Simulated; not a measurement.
# CdSnTe2: a line through an energy map

Aim: follow the energy of CdSnTe2 (R-3m, No. 166; 4 atoms in the cell) along one coordinate, lattice constant c, with the other held at lattice constant a (and b) = 4.474 Å.

Computed with an electronic-structure code (DFT PBEsol, scalar-relativistic, plane waves, PAW, unless a step's input says otherwise).

1 further run of the same task is left out (set aside as unsound or not needed).

## 1. The system as given

It takes space group R-3m (No. 166, trigonal). The conventional cell has a = 4.365 Å, b = 4.365 Å, c = 21.040 Å, α = 90.00°, β = 90.00°, γ = 120.00°. Cd (site symmetry -3m) is surrounded by 6 Te at 3.02 Å. Sn (site symmetry -3m) has 6 Te at 3.12 Å as nearest neighbours. Te (site symmetry 3m) has 3 Cd at 3.02 Å and 3 Sn at 3.12 Å as nearest neighbours.

Structure file:

```xyz
4
Lattice="2.1824 1.2600 7.0135 -2.1824 1.2600 7.0135 0.0000 -2.5200 7.0135" Properties=species:S:1:pos:R:3 pbc="T T T"
Cd    0.0000    0.0000    0.0000
Sn    0.0000    0.0000   10.5202
Te    0.0000    0.0000   15.6890
Te    0.0000    0.0000    5.3514
```

It goes back to an entry of the Materials Project, which need not be the stable form.

It is the result of an earlier relaxation at this level (volume 28.93 Å³/atom; gap on the mesh: none (metal)).

## 2. The scan

The energy is mapped over the lattice constants a and c of the conventional cell.

First coordinate, lattice constant a (and b): 5 values from 4.146 to 4.583 Å. Second coordinate, lattice constant c: 5 values from 19.36 to 22.72 Å.

Nothing else is relaxed (fractional coordinates fixed). Energies count from the relaxed crystal. Points are written as (first, second).

## 3. The run at (4.474 Å, 19.36 Å)

Input file input.yaml:

```yaml
crystal:
  lattice:
    - [2.23695, 1.2915036846, 6.4524]
    - [-2.23695, 1.2915036846, 6.4524]
    - [0.0, -2.5830073693, 6.4524]
  atoms:
    - { symbol: Cd, position: [0.0, 0.0, 0.0] }
    - { symbol: Sn, position: [0.5, 0.5, 0.5] }
    - { symbol: Te, position: [0.7456598273, 0.7456598273, 0.7456598273] }
    - { symbol: Te, position: [0.2543401727, 0.2543401727, 0.2543401727] }
basis:
  ecutwfc: 420
kpoints:
  mp_grid: { grid: [12, 12, 12] }
hamiltonian:
  xc: pbesol
  pseudopotentials: { kind: paw }
scf:
  occupations: { method: gaussian, width: 0.15 }
output:
  forces: true
  stress: true
  eigenvalues: true
```

On the command line:

```console
$ dft run input.yaml --threads 2 --pin off --max-ram 4096MiB --backend cpu --events-out ev --progress --plain --runs-dir out
```

Log, cut to the lines that bear on the results:

```text
Warning: RAYON_NUM_THREADS=2 ignored (pool sized by the plan → 2); use --threads N
[...]
Pseudopotentials: kind: paw
Pseudopotential: Cd, paw, valence charge 20, recommended cutoff 420 eV (normal), Cd.paw
Pseudopotential: Sn, paw, valence charge 14, recommended cutoff 420 eV (normal), Sn.paw
Pseudopotential: Te, paw, valence charge 16, recommended cutoff 420 eV (normal), Te.paw
Functional definition: PBEsol
[...]
Crystal: 4 atoms, lattice volume = 111.847 Å³
Basis set: ecut = 420 eV, 2199 PW (Γ), FFT grids on a1−a3, a2−a3, a3, exchange–correlation on 60×60×96 points (8 copies of the dense FFT grid, shifted against one another)
Bands: 40, of which v1, the nominal top of the filled ones, is band 33 counted from 1 (32 counted from 0)
Symmetry: 12 space group operations
Space group: R-3m (ITA 166), of the structure as read, at distance tolerance 4.8e-5 Å
k-points: 189 of 1728
[...]
SCF iter   1: F=—  HF=-27937.886414 eV  |F-HF|=—  |Δ(HF+E_count)|=         —  Δρ=4.09e-3  dr2=2.07e-2  ethr=1.77e-3  ⟨swp⟩=8.0  Hψ=31531  notcnv=0
[...]
SCF iter   7: F=-27937.878689 eV  HF=-27937.878689 eV  |F-HF|=5.63e-9  |Δ(HF+E_count)|=   1.44e-7  Δρ=4.44e-6  dr2=2.15e-8  ethr=1.52e-10  ⟨swp⟩=10.2  Hψ=34301  notcnv=0
[...]
SCF converged after 7 iterations
Free energy (F): -27937.878689 eV
[...]
E sigma→0 (E₀):  -27937.872801 eV
Entropy (-TS):   -0.011776 eV (-2.944 meV/atom)
Fermi energy:    10.829684 eV
[...]
--- Forces (eV/Å), atoms counted from 1 ---
  atom   1  Cd    -0.00000000     0.00000000    -0.00000000
  atom   2  Sn    -0.00000000     0.00000000    -0.00000000
  atom   3  Te    -0.00000000    -0.00000000     0.02496299
  atom   4  Te     0.00000000     0.00000000    -0.02496299
[...]
--- Stress (GPa, compression-positive) ---
        0.655233       0.000000       0.000000
        0.000000       0.655233      -0.000000
        0.000000      -0.000000       2.921649
  P = ⅓ Tr σ = 1.4107 GPa (14.107 kbar)
--- Band table (eV; the first three rows and the last of 189) ---
[...]
```

Run time: 48 s. Hardware: 2 threads of Arm Neoverse N1, shared host; peak memory 0.8 GiB.

That is 20 meV/atom from the zero.

## 4. The run at (4.474 Å, 20.20 Å)

Edit input.yaml of step 3 so:

```diff
@@ -2,5 +2,5 @@
   lattice:
-    - [2.23695, 1.2915036846, 6.4524]
-    - [-2.23695, 1.2915036846, 6.4524]
-    - [0.0, -2.5830073693, 6.4524]
+    - [2.23695, 1.2915036846, 6.7329333333]
+    - [-2.23695, 1.2915036846, 6.7329333333]
+    - [0.0, -2.5830073693, 6.7329333333]
   atoms:
```

On the command line:

```console
$ dft run input.yaml --threads 2 --pin off --max-ram 4096MiB --backend cpu --events-out ev --progress --plain --runs-dir out
```

Log, cut to the lines that bear on the results:

```text
Warning: RAYON_NUM_THREADS=2 ignored (pool sized by the plan → 2); use --threads N
[...]
[... 5 set-up lines as earlier in the session ...]
[...]
Crystal: 4 atoms, lattice volume = 116.710 Å³
Basis set: ecut = 420 eV, 2261 PW (Γ), FFT grids on a1−a3, a2−a3, a3, exchange–correlation on 60×60×100 points (8 copies of the dense FFT grid, shifted against one another)
Bands: 40, of which v1, the nominal top of the filled ones, is band 33 counted from 1 (32 counted from 0)
[... 1 set-up line as earlier in the session ...]
Space group: R-3m (ITA 166), of the structure as read, at distance tolerance 4.9e-5 Å
k-points: 189 of 1728
[...]
SCF iter   1: F=—  HF=-27937.936685 eV  |F-HF|=—  |Δ(HF+E_count)|=         —  Δρ=3.88e-3  dr2=1.99e-2  ethr=1.77e-3  ⟨swp⟩=8.0  Hψ=31392  notcnv=0
[...]
SCF iter   8: F=-27937.929525 eV  HF=-27937.929525 eV  |F-HF|=3.74e-9  |Δ(HF+E_count)|=   1.66e-8  Δρ=1.99e-6  dr2=9.47e-9  ethr=1.52e-10  ⟨swp⟩=10.0  Hψ=33669  notcnv=0
[...]
SCF converged after 8 iterations
Free energy (F): -27937.929525 eV
[...]
E sigma→0 (E₀):  -27937.923209 eV
Entropy (-TS):   -0.012633 eV (-3.158 meV/atom)
Fermi energy:    10.137210 eV
[...]
--- Forces (eV/Å), atoms counted from 1 ---
  atom   1  Cd     0.00000000     0.00000000    -0.00000000
  atom   2  Sn     0.00000000    -0.00000000    -0.00000000
  atom   3  Te     0.00000000    -0.00000000     0.01077812
  atom   4  Te     0.00000000     0.00000000    -0.01077812
[...]
--- Stress (GPa, compression-positive) ---
       -1.151337       0.000000       0.000000
        0.000000      -1.151337      -0.000000
        0.000000      -0.000000       0.466793
  P = ⅓ Tr σ = -0.6120 GPa (-6.120 kbar)
--- Band table (eV; the first three rows and the last of 189) ---
[...]
```

It took 49 s on 2 threads of Arm Neoverse N1, shared host; peak memory 0.83 GiB.

That is 7 meV/atom from the zero.

## 5. Grid point (4.474 Å, 21.04 Å)

Edit input.yaml of step 4 so:

```diff
@@ -2,5 +2,5 @@
   lattice:
-    - [2.23695, 1.2915036846, 6.7329333333]
-    - [-2.23695, 1.2915036846, 6.7329333333]
-    - [0.0, -2.5830073693, 6.7329333333]
+    - [2.23695, 1.2915036846, 7.0134639786]
+    - [-2.23695, 1.2915036846, 7.0134639786]
+    - [0.0, -2.5830073693, 7.0134639786]
   atoms:
@@ -23 +23,5 @@
   eigenvalues: true
+  write_density: true
+  write_potential: true
+  elf: true
+  volumetric_format: npy
```

On the command line:

```console
$ dft run input.yaml --threads 2 --pin off --max-ram 4096MiB --backend cpu --events-out ev --progress --plain --runs-dir out
```

Log:

```text
Warning: RAYON_NUM_THREADS=2 ignored (pool sized by the plan → 2); use --threads N
basis.fft_grid_basis auto: the FFT boxes are laid along the combinations [[1, -1, 0], [0, 1, 0], [0, -1, 1]] of the cell's own vectors, 4.474, 7.474 and 4.474 Å long. The dense box has 30×50×30 points. Along the cell's own vectors, as sized, it would have 50×50×50, 2.78 times as many. Of the 12 symmetry operations that the crystal satisfies within crystal.symmetry.tolerance (time reversal apart; of a slab, those that keep its plane) the dense box along the cell's own vectors carries 12, and the one as laid loses 8 of those. basis.fft_grid_basis: typed keeps the cell's own vectors: state it where this run's energies or levels are differenced outside the engine with another run's, or held beside a run that keeps those vectors. Those combinations have planes normal to reciprocal vector 3, as the cell's own vectors have. Each planar average written beside output.write_density, output.write_potential has a row for each plane of the box: 30. The volumetric files lie along those combinations, not along the cell's own vectors: a cube or XSF file states them, and fields.json those of NumPy files.
Engine: dft, aarch64-unknown-linux-gnu
[... 5 set-up lines as earlier in the session ...]
  exchange = pbesol_x
  correlation = pbesol_c
Crystal: 4 atoms, lattice volume = 121.573 Å³
Basis set: ecut = 420 eV, 2405 PW (Γ), FFT grids on a1−a2, a2, −a2+a3, exchange–correlation on 60×100×60 points (8 copies of the dense FFT grid, shifted against one another)
Bands: 40, of which v1, the nominal top of the filled ones, is band 33 counted from 1 (32 counted from 0)
[... 1 set-up line as earlier in the session ...]
Space group: R-3m (ITA 166), of the structure as read, at distance tolerance 5.0e-5 Å
k-points: 189 of 1728
Non-local potential: Cd, projectors of the file, l = 0: 3, l = 1: 2, l = 2: 2, l = 3: 1
Non-local potential: Sn, projectors of the file, l = 0: 2, l = 1: 2, l = 2: 2, l = 3: 2
Non-local potential: Te, projectors of the file, l = 0: 2, l = 1: 2, l = 2: 2, l = 3: 2
PAW form: soft (Blöchl's): semilocal exchange-correlation on the pseudo side does not see the compensation charge
PAW frozen core: Cd, regenerated for the run's functional, and the local potential with it (the file was generated under x = pbe(κ = 0.804, μ = 0.2195149727645171), c = pbe(β = 0.06672455060314922))
PAW frozen core: Sn, regenerated for the run's functional, and the local potential with it (the file was generated under x = pbe(κ = 0.804, μ = 0.2195149727645171), c = pbe(β = 0.06672455060314922))
PAW frozen core: Te, regenerated for the run's functional, and the local potential with it (the file was generated under x = pbe(κ = 0.804, μ = 0.2195149727645171), c = pbe(β = 0.06672455060314922))
PAW one-centre angular grid: Cd, 590 points (default); XC on 64 Gauss nodes
PAW one-centre angular grid: Sn, 590 points (default); XC on 64 Gauss nodes
PAW one-centre angular grid: Te, 590 points (default); XC on 64 Gauss nodes
Initial density: superposition of atomic densities (neutral atoms: chi_scale 0, normalization atom), corrected by the library's trained network
Initial wavefunctions: pseudopotential atomic-orbital guess
Functional: x = pbesol(κ = 0.804, μ = 0.12345679012345678), c = pbesol(β = 0.046)
SCF iter   1: F=—  HF=-27937.915521 eV  |F-HF|=—  |Δ(HF+E_count)|=         —  Δρ=3.63e-3  dr2=1.89e-2  ethr=1.77e-3  ⟨swp⟩=8.0  Hψ=31210  notcnv=0
preconditioner: auto → LDOS  [metal: Δε(μ)=0.014 eV  Ē_g=9.753 eV  σ=0.150 eV  W_gap=0.05  n_scr=28 (ndim 8)  ℏωp=17.8 eV  f_vac=0.021  D(μ)=1.18/eV (n_scr^D=2)  β→1.0]
SCF iter   2: F=—  HF=-27937.913824 eV  |F-HF|=—  |Δ(HF+E_count)|=   1.70e-3  Δρ=3.46e-3  dr2=1.09e-2  ethr=2.86e-5  ⟨swp⟩=2.0  Hψ=15322  notcnv=0  defer=3
SCF iter   3: F=—  HF=-27937.909243 eV  |F-HF|=—  |Δ(HF+E_count)|=   4.58e-3  Δρ=7.37e-4  dr2=5.28e-4  ethr=1.65e-5  ⟨swp⟩=2.0  Hψ=13409  notcnv=0  defer=3
SCF iter   4: F=—  HF=-27937.909085 eV  |F-HF|=—  |Δ(HF+E_count)|=   1.57e-4  Δρ=1.12e-4  dr2=1.42e-5  ethr=8.00e-7  ⟨swp⟩=2.0  Hψ=13357  notcnv=0  defer=3
SCF iter   5: F=—  HF=-27937.909080 eV  |F-HF|=—  |Δ(HF+E_count)|=   5.46e-6  Δρ=1.75e-5  dr2=2.65e-7  ethr=2.15e-8  ⟨swp⟩=2.0  Hψ=12671  notcnv=0  defer=3
SCF iter   6: F=-27937.909080 eV  HF=-27937.909080 eV  |F-HF|=6.26e-8  |Δ(HF+E_count)|=   1.51e-7  Δρ=6.05e-6  dr2=7.46e-8  ethr=1.52e-10  ⟨swp⟩=15.0  Hψ=57463  notcnv=0
SCF 1 converged in 6 iterations: F = -27937.909080 eV  dr2 = 7.46e-8
SCF converged after 6 iterations
Free energy (F): -27937.909080 eV
Harris-Foulkes:  -27937.909080 eV  (|F-HF|=6.26e-8)
Internal energy: -27937.896485 eV  (E = F + TS)
E sigma→0 (E₀):  -27937.902782 eV
Entropy (-TS):   -0.012595 eV (-3.149 meV/atom)
Fermi energy:    9.487660 eV
--- Per-component energies (eV) ---
  E_band       = -1082.960154
  E_kinetic    = 1050.837060
  E_local      = -7054.223764  (includes V_loc(G=0)·N_el)
  E_nonlocal   = -609.910665
  E_hartree    = 3853.542217
  E_xc         = -801.204052
  E_vxc        = -525.629505  (∫ρ·V_xc dr)
  E_paw        = -17245.964922  (= ΣΔE_a)
  E_vpaw       = -1651.124706  (= ΣTr[D̂ρ^β])
  E_aug_tail   = -0.000376  (compensation charges beyond the density's cutoff)
  E_ewald      = -7132.348412
  E_core_change = 1.376430  (= ΣΔE_core)
  E_smearing   = -0.012595  (= −TS)
  E_closure    = -0.000000  (closes the sum)
  Σ components = -27937.909080   (vs F -27937.909080, Δ=0.00e0)
--- Forces (eV/Å), atoms counted from 1 ---
  atom   1  Cd    -0.00000000    -0.00000000     0.00000000
  atom   2  Sn    -0.00000000     0.00000000     0.00000000
  atom   3  Te    -0.00000000     0.00000000    -0.00313785
  atom   4  Te     0.00000000    -0.00000000     0.00313785
  max |Σ_I F_I| component: 1.16e-18 eV/Å
--- Stress (GPa, compression-positive) ---
       -2.541740       0.000000       0.000000
        0.000000      -2.541740      -0.000000
        0.000000      -0.000000      -1.786332
  P = ⅓ Tr σ = -2.2899 GPa (-22.899 kbar)
--- Band table (eV; the first three rows and the last of 189) ---
  k-point 0: bands = ["-93.0691", "-54.1635", "-54.1607", "-54.1607", "-27.1210", "-27.1210", "-27.1208", "-27.1208", "-27.1152", "-27.1152", "-27.1136", "-27.1136", "-27.1109", "-27.1106", "-12.0414", "-12.0414", "-12.0345", "-12.0310", "-12.0310", "-2.6988", "-1.4635", "0.7909", "0.7909", "0.8466", "0.9497", "0.9497", "2.5034", "7.0703", "8.0147", "8.0147", "8.2443", "8.4007", "8.4007", "10.4968", "11.0010", "11.0010", "11.8083", "14.6732", "15.0961", "15.0961"]
  k-point 1: bands = ["-93.0691", "-54.1635", "-54.1607", "-54.1607", "-27.1210", "-27.1210", "-27.1208", "-27.1208", "-27.1151", "-27.1151", "-27.1136", "-27.1136", "-27.1108", "-27.1105", "-12.0419", "-12.0411", "-12.0342", "-12.0311", "-12.0308", "-2.6487", "-1.4591", "0.7947", "0.8088", "0.8571", "0.9491", "0.9504", "2.5396", "6.5215", "7.7790", "7.9463", "8.2665", "8.2709", "8.6382", "10.4063", "10.9554", "11.2015", "12.6206", "14.2205", "14.5535", "14.8148"]
  k-point 2: bands = ["-93.0691", "-54.1635", "-54.1607", "-54.1607", "-27.1211", "-27.1208", "-27.1208", "-27.1206", "-27.1151", "-27.1151", "-27.1138", "-27.1136", "-27.1107", "-27.1105", "-12.0434", "-12.0406", "-12.0335", "-12.0312", "-12.0299", "-2.5038", "-1.4463", "0.8037", "0.8393", "0.8952", "0.9512", "0.9538", "2.6349", "5.7990", "6.8117", "7.7627", "7.9913", "8.1578", "9.1454", "10.1870", "11.6479", "11.6685", "12.7336", "13.9968", "14.4719", "14.6620"]
  k-point 188: bands = ["-93.0691", "-54.1635", "-54.1607", "-54.1607", "-27.1210", "-27.1210", "-27.1209", "-27.1209", "-27.1147", "-27.1147", "-27.1140", "-27.1140", "-27.1107", "-27.1107", "-12.0413", "-12.0413", "-12.0344", "-12.0310", "-12.0310", "-2.2625", "-2.1281", "0.7912", "0.7912", "0.8989", "0.9494", "0.9494", "3.3094", "5.5659", "8.1017", "8.1017", "8.2026", "8.2026", "9.5718", "10.0907", "11.6144", "11.6144", "12.7107", "12.9925", "13.5840", "13.5840"]
```

Run time: 67 s. Hardware: 2 threads of Arm Neoverse N1, shared host; peak memory 0.83 GiB.

Axes a, b and c in the maps are those of this run's conventional cell (a, b, c = 4.474, 4.474, 21.040 Å).

Density in a lattice plane of the grid's cell (edges 4.47 and 21.04 Å, at 0.000 of the third edge), which holds Cd and Sn and Te.

Values in e/Å³, 12 rows by 6 columns:
```
 0.05  0.06  0.16  0.27  0.16  0.07
 0.06  0.06  0.11  0.19  0.11  0.06
16.97  1.91  0.17  0.05  0.17  1.91
 0.09  0.08  0.11  0.18  0.11  0.08
 0.05  0.07  0.16  0.27  0.16  0.07
16.42  1.83  0.12  0.05  0.12  1.83
 0.05  0.07  0.16  0.27  0.16  0.07
 0.09  0.08  0.11  0.18  0.11  0.08
16.97  1.91  0.17  0.05  0.17  1.91
 0.06  0.06  0.11  0.19  0.11  0.06
 0.05  0.07  0.16  0.27  0.16  0.06
26.58  2.97  0.11  0.06  0.11  2.97
```
Columns run along the first of these edges and rows up along the second, over one cell in 6 and 12 even steps from the bottom left corner. Atoms in the plane (fractional): Cd at (0.00, 0.00), Sn at (0.00, 0.50), Te at (0.00, 0.75), Te at (0.00, 0.25).

ELF in the same plane.

Ten even steps from '0' (0.01) to '9' (0.92):
```
214641
015651
002320
662226
045054
562126
001110
015751
333533
022022
333533
015751
001110
562126
045054
662226
002320
015651
214641
941014
```
Columns run along the first of these edges and rows up along the second, over one cell in 6 and 20 even steps from the bottom left corner. Atoms in the plane (fractional): Cd at (0.00, 0.00), Sn at (0.00, 0.50), Te at (0.00, 0.75), Te at (0.00, 0.25).

Both are smooth fields of the valence electrons: close to the nuclei they are not physical.

Maxima of ELF outside the ion cores: 0.66 on the Te–Cd line, 1.3 Å from Te; 0.66 beside Te, off the lines to its neighbours, 1.3 Å from Te; 0.64 on the Te–Sn line, 1.3 Å from Te.

On the map this point reads 12 meV/atom.

(Continued in part 2 of 2.)
